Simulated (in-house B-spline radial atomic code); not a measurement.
# U⁵⁶⁺: excited configurations

How much energy does it take to promote electrons of U⁵⁶⁺ to other shells? Each configuration is solved by itself and compared with the reference.

Method: Dirac-Hartree-Fock, average of configuration, Fermi nucleus, basis-set limit. Code: in-house B-spline radial atomic code version 1.

### 1 Starting point

```
element       : uranium (Z = 92)
charge        : +56
electrons     : 36
configuration : [Ar] 3d10 4s2 4p6
Hamiltonian   : Dirac-Coulomb
nucleus       : Fermi, rms radius 5.857 fm
```

The outer shells:

[Ar] 3d10 4s2 4p6
```
[Ar] core
3d [↑↓][↑↓][↑↓][↑↓][↑↓]
4s [↑↓]
4p [↑↓][↑↓][↑↓]
```

The run's settings:

```ini
Z = 92
electrons = 36.0
configuration = [Ar] 3d10 4s2 4p6
hamiltonian = dirac
method = hf
spin_polarised = False
nucleus = fermi
rms_radius = 5.8571
mass_number = 238
atomic_mass = 238.050786936
speed_of_light = 137.035999084
```

This reference run was done before. Its total energy is -25605.116663 hartree, and its levels are (the highest eight at most):

```
orbital  occupation  energy (eV)  <r> (bohr)
  3s1/2           2     -8623.85      0.1449
  3p1/2           2     -8268.76      0.1360
  3p3/2           4     -7343.30      0.1530
  3d3/2           4     -6795.68      0.1321
  3d5/2           6     -6607.68      0.1371
  4s1/2           2     -4084.87      0.2914
  4p1/2           2     -3914.33      0.2866
  4p3/2           4     -3606.76      0.3113
```

### 2 Configuration [Ar] 3d10 4s1 4p6 7f1

Settings: those of step 1 with these lines changed.

```diff
@@ -2,3 +2,3 @@
 electrons = 36.0
-configuration = [Ar] 3d10 4s2 4p6
+configuration = [Ar] 3d10 4s1 4p6 7f1
 hamiltonian = dirac
```

Results of the run (chosen fields of its result record, rounded):

```text
{
  "status": "converged",
  "iterations": 8,
  "energy [hartree]": {"total": -25489.8821168, "kinetic": 31657.4274673, "nuclear": -61354.8946387, "coulomb": 4543.62715261, "exact_exchange": -336.042098062},
  "breit [hartree]": {"gaunt": 40.18712, "retardation": -4.12606, "frequency_dependence": -1.015227},
  "qed [hartree]": {"self_energy": 33.74925, "uehling": -8.4075, "wichmann_kroll": 0.4480215},
  "total_with_corrections [hartree]": -25429.0109786,
  "orbitals [hartree, bohr; first row names the columns]": [
    ["name", "occ", "eps", "<r>"],
    ["1s1/2", 2.0, -4398.0674, 0.013658],
    ["2s1/2", 2.0, -924.07393, 0.056459],
    ["2p1/2", 2.0, -894.66953, 0.045765],
    ["2p3/2", 4.0, -753.53286, 0.055903],
    ["3s1/2", 2.0, -319.23071, 0.14494],
    ["3p1/2", 2.0, -306.31271, 0.13593],
    ["3p3/2", 4.0, -272.23488, 0.15286],
    ["3d3/2", 4.0, -252.21061, 0.13191],
    ["3d5/2", 6.0, -245.28103, 0.13695],
    ["4s1/2", 1.0, -152.03811, 0.29033],
    ["4p1/2", 2.0, -145.44818, 0.28561],
    ["4p3/2", 4.0, -134.04991, 0.31026],
    ["7f5/2", 0.42857, -34.924321, 1.1179],
    ["7f7/2", 0.57143, -34.802511, 1.1224]
  ],
  "sum_r [bohr^k]": {"-1": 667.0493, "1": 6.200983, "2": 2.576852},
  "energy_minus_base [hartree]": 115.234547,
  "energy_minus_base_with_corrections [hartree]": 114.949585
}
```

It took 0.57 s on 1 thread, shared host.

energy_minus_base is the energy less that of the reference run.

### 3 Configuration [Ne] 3s2 3p5 3d10 4s2 4p6 6f1

Settings: those of step 2 with these lines changed.

```diff
@@ -2,3 +2,3 @@
 electrons = 36.0
-configuration = [Ar] 3d10 4s1 4p6 7f1
+configuration = [Ne] 3s2 3p5 3d10 4s2 4p6 6f1
 hamiltonian = dirac
```

Result record:

```text
{
  "status": "converged",
  "iterations": 8,
  "energy [hartree]": {"total": -25372.0934377, "kinetic": 31536.125993, "nuclear": -61060.7935854, "coulomb": 4482.11743014, "exact_exchange": -329.543275424},
  "breit [hartree]": {"gaunt": 39.717, "retardation": -4.061274, "frequency_dependence": -0.9871751},
  "qed [hartree]": {"self_energy": 33.85826, "uehling": -8.446456, "wichmann_kroll": 0.4498518},
  "total_with_corrections [hartree]": -25311.5275653,
  "orbitals [hartree, bohr; first row names the columns]": [
    ["name", "occ", "eps", "<r>"],
    ["1s1/2", 2.0, -4401.5748, 0.013657],
    ["2s1/2", 2.0, -926.77184, 0.056425],
    ["2p1/2", 2.0, -897.40299, 0.045774],
    ["2p3/2", 4.0, -756.11688, 0.055916],
    ["3s1/2", 2.0, -320.38178, 0.1445],
    ["3p1/2", 1.6667, -307.85587, 0.13598],
    ["3p3/2", 3.3333, -273.62731, 0.15295],
    ["3d3/2", 4.0, -253.70747, 0.13143],
    ["3d5/2", 6.0, -246.74124, 0.13642],
    ["4s1/2", 2.0, -152.21789, 0.28954],
    ["4p1/2", 2.0, -145.98823, 0.28414],
    ["4p3/2", 4.0, -134.48723, 0.30846],
    ["6f5/2", 0.42857, -48.078191, 0.78308],
    ["6f7/2", 0.57143, -47.882321, 0.78699]
  ],
  "sum_r [bohr^k]": {"-1": 663.8534, "1": 5.991644, "2": 1.918229},
  "energy_minus_base [hartree]": 233.023226,
  "energy_minus_base_with_corrections [hartree]": 232.432998
}
```

Wall time 0.56 s (1 thread, shared host).

### 4 Run with [Ar] 3d10 4s1 4p6 5g1

Settings: those of step 3 with these lines changed.

```diff
@@ -2,3 +2,3 @@
 electrons = 36.0
-configuration = [Ne] 3s2 3p5 3d10 4s2 4p6 6f1
+configuration = [Ar] 3d10 4s1 4p6 5g1
 hamiltonian = dirac
```

Result record:

```text
{
  "status": "converged",
  "iterations": 8,
  "energy [hartree]": {"total": -25521.4332074, "kinetic": 31688.725182, "nuclear": -61457.5459335, "coulomb": 4583.53531631, "exact_exchange": -336.147772228},
  "breit [hartree]": {"gaunt": 40.18031, "retardation": -4.124516, "frequency_dependence": -1.015097},
  "qed [hartree]": {"self_energy": 33.74882, "uehling": -8.40745, "wichmann_kroll": 0.4480185},
  "total_with_corrections [hartree]": -25460.5675013,
  "orbitals [hartree, bohr; first row names the columns]": [
    ["name", "occ", "eps", "<r>"],
    ["1s1/2", 2.0, -4396.9497, 0.013658],
    ["2s1/2", 2.0, -922.94951, 0.056458],
    ["2p1/2", 2.0, -893.54682, 0.045765],
    ["2p3/2", 4.0, -752.40807, 0.055903],
    ["3s1/2", 2.0, -318.06942, 0.14493],
    ["3p1/2", 2.0, -305.15499, 0.13592],
    ["3p3/2", 4.0, -271.07075, 0.15285],
    ["3d3/2", 4.0, -251.05568, 0.1319],
    ["3d5/2", 6.0, -244.12427, 0.13694],
    ["4s1/2", 1.0, -150.91922, 0.29057],
    ["4p1/2", 2.0, -144.32979, 0.28586],
    ["4p3/2", 4.0, -132.95848, 0.31064],
    ["5g7/2", 0.44444, -66.480173, 0.46158],
    ["5g9/2", 0.55556, -66.350933, 0.46326]
  ],
  "sum_r [bohr^k]": {"-1": 668.1651, "1": 5.545076, "2": 1.393092},
  "energy_minus_base [hartree]": 83.683456,
  "energy_minus_base_with_corrections [hartree]": 83.393062
}
```

It took 0.58 s on 1 thread, shared host.

Radial density 4πr²n(r) and radial functions P(r) = rR(r):

```
r (bohr)      4πr²n    4s1/2   5g9/2
 0.00120      28.83   0.3651  0.0000
 0.00175      45.74   0.4528  0.0000
 0.00256      69.38   0.5437  0.0000
 0.00374      98.10   0.6182  0.0000
 0.00547      125.9   0.6421  0.0000
 0.00799      141.7   0.5616  0.0000
  0.0117      137.5   0.3113  0.0000
  0.0171      125.8  -0.1357  0.0000
  0.0250      138.9  -0.6784  0.0002
  0.0365      171.8  -0.9721  0.0013
  0.0533      159.8  -0.5298  0.0066
  0.0779      131.4   0.6723  0.0299
   0.114      158.2   1.3908  0.1182
   0.166      106.8   0.1149  0.3799
   0.243      46.16  -1.9562  0.9489
   0.355      29.13  -1.8602  1.5966
   0.519      5.067  -0.5158  1.5144
   0.759     0.3903  -0.0336  0.6107
    1.11   0.004750  -0.0003  0.0693
    1.62  1.545e-06   0.0000  0.0013
```

Clear maxima of the radial density (full grid of the record): 0.0097, 0.044, 0.11 bohr.

X-ray form factor of the spherical density:

| sinθ/λ (1/Å) | f (electrons) |
| --- | --- |
| 0 | 36.000 |
| 0.1 | 35.898 |
| 0.2 | 35.594 |
| 0.3 | 35.101 |
| 0.4 | 34.436 |
| 0.6 | 32.680 |
| 0.8 | 30.535 |
| 1 | 28.211 |
| 1.4 | 23.667 |
| 1.8 | 19.814 |
| 2.5 | 14.899 |
| 4 | 8.492 |
| 6 | 5.157 |

### 5 [Ar] 3d10 4s2 4p5 7p1

Settings: those of step 4 with these lines changed.

```diff
@@ -2,3 +2,3 @@
 electrons = 36.0
-configuration = [Ar] 3d10 4s1 4p6 5g1
+configuration = [Ar] 3d10 4s2 4p5 7p1
 hamiltonian = dirac
```

Result record:

```text
{
  "status": "converged",
  "iterations": 8,
  "energy [hartree]": {"total": -25507.4158135, "kinetic": 31701.0715552, "nuclear": -61418.2604031, "coulomb": 4546.91238173, "exact_exchange": -337.139347393},
  "breit [hartree]": {"gaunt": 40.18083, "retardation": -4.119503, "frequency_dependence": -1.005111},
  "qed [hartree]": {"self_energy": 33.89889, "uehling": -8.448386, "wichmann_kroll": 0.4500377},
  "total_with_corrections [hartree]": -25446.4234017,
  "orbitals [hartree, bohr; first row names the columns]": [
    ["name", "occ", "eps", "<r>"],
    ["1s1/2", 2.0, -4397.9243, 0.013658],
    ["2s1/2", 2.0, -924.03623, 0.056452],
    ["2p1/2", 2.0, -894.54478, 0.045769],
    ["2p3/2", 4.0, -753.42003, 0.055908],
    ["3s1/2", 2.0, -319.24116, 0.1448],
    ["3p1/2", 2.0, -306.20508, 0.13606],
    ["3p3/2", 4.0, -272.13498, 0.15306],
    ["3d3/2", 4.0, -252.11627, 0.13192],
    ["3d5/2", 6.0, -245.18901, 0.13696],
    ["4s1/2", 2.0, -151.64652, 0.29053],
    ["4p1/2", 1.6667, -145.59619, 0.28547],
    ["4p3/2", 3.3333, -134.21437, 0.30992],
    ["7p1/2", 0.33333, -39.673457, 1.0622],
    ["7p3/2", 0.66667, -38.04212, 1.1085]
  ],
  "sum_r [bohr^k]": {"-1": 667.7389, "1": 6.161793, "2": 2.484437},
  "energy_minus_base [hartree]": 97.7008499,
  "energy_minus_base_with_corrections [hartree]": 97.5371617
}
```

It took 0.46 s on 1 thread, shared host.

### 6 Run with [Ne] 3s2 3p5 3d10 4s2 4p6 7d1

Settings: those of step 5 with these lines changed.

```diff
@@ -2,3 +2,3 @@
 electrons = 36.0
-configuration = [Ar] 3d10 4s2 4p5 7p1
+configuration = [Ne] 3s2 3p5 3d10 4s2 4p6 7d1
 hamiltonian = dirac
```

Result record:

```text
{
  "status": "converged",
  "iterations": 8,
  "energy [hartree]": {"total": -25360.6562355, "kinetic": 31525.1955944, "nuclear": -61023.3004461, "coulomb": 4466.86575579, "exact_exchange": -329.417139569},
  "breit [hartree]": {"gaunt": 39.72452, "retardation": -4.062087, "frequency_dependence": -0.987346},
  "qed [hartree]": {"self_energy": 33.85921, "uehling": -8.446517, "wichmann_kroll": 0.4498551},
  "total_with_corrections [hartree]": -25300.0829664,
  "orbitals [hartree, bohr; first row names the columns]": [
    ["name", "occ", "eps", "<r>"],
    ["1s1/2", 2.0, -4401.9843, 0.013657],
    ["2s1/2", 2.0, -927.20931, 0.056426],
    ["2p1/2", 2.0, -897.83309, 0.045775],
    ["2p3/2", 4.0, -756.55444, 0.055918],
    ["3s1/2", 2.0, -320.8357, 0.14449],
    ["3p1/2", 1.6667, -308.3096, 0.13597],
    ["3p3/2", 3.3333, -274.077, 0.15294],
    ["3d3/2", 4.0, -254.16041, 0.13142],
    ["3d5/2", 6.0, -247.19405, 0.13641],
    ["4s1/2", 2.0, -152.61354, 0.28945],
    ["4p1/2", 2.0, -146.38549, 0.28404],
    ["4p3/2", 4.0, -134.87337, 0.30834],
    ["7d3/2", 0.4, -36.743104, 1.1128],
    ["7d5/2", 0.6, -36.385025, 1.1243]
  ],
  "sum_r [bohr^k]": {"-1": 663.4458, "1": 6.324974, "2": 2.625913},
  "energy_minus_base [hartree]": 244.460428,
  "energy_minus_base_with_corrections [hartree]": 243.877597
}
```

It took 0.47 s on 1 thread, shared host.

### 7 Energies above the reference

| net move | configuration | energy above the reference (eV) | with Breit, QED, recoil (eV) | largest <r> (bohr) |
| --- | --- | --- | --- | --- |
| 4s → 5g | [Ar] 3d10 4s1 4p6 5g1 | 2277.14 | 2269.24 | 0.463 |
| 4p → 7p | [Ar] 3d10 4s2 4p5 7p1 | 2658.58 | 2654.12 | 1.11 |
| 4s → 7f | [Ar] 3d10 4s1 4p6 7f1 | 3135.69 | 3127.94 | 1.12 |
| 3p → 6f | [Ne] 3s2 3p5 3d10 4s2 4p6 6f1 | 6340.88 | 6324.82 | 0.787 |
| 3p → 7d | [Ne] 3s2 3p5 3d10 4s2 4p6 7d1 | 6652.11 | 6636.25 | 1.12 |

Quantum defects of the promoted electron, δ = n − ζ/√(−2ε) with ζ = 57 and ε its orbital energy in hartree:

| promotion | δ |
| --- | --- |
| 4s → 5g | 0.054 |
| 4p → 7p | 0.511 |
| 4s → 7f | 0.173 |
| 3p → 6f | 0.180 |
| 3p → 7d | 0.331 |

**Reading.** The lowest of them is 4s → 5g at 2277.14 eV and the highest 3p → 7d at 6652.11 eV. Koopmans' estimate of the ionisation threshold is 3606.76 eV; 2 configurations exceed it by over 2 % and could autoionise. Of those tabulated, the defect is largest for 7p (0.51) and least for 5g (0.05). Two partly filled shells share a symmetry and can mix in the average, which may lower the energy, for: 4p → 7p. These are averages over configurations, without correlation, not spectroscopic levels.
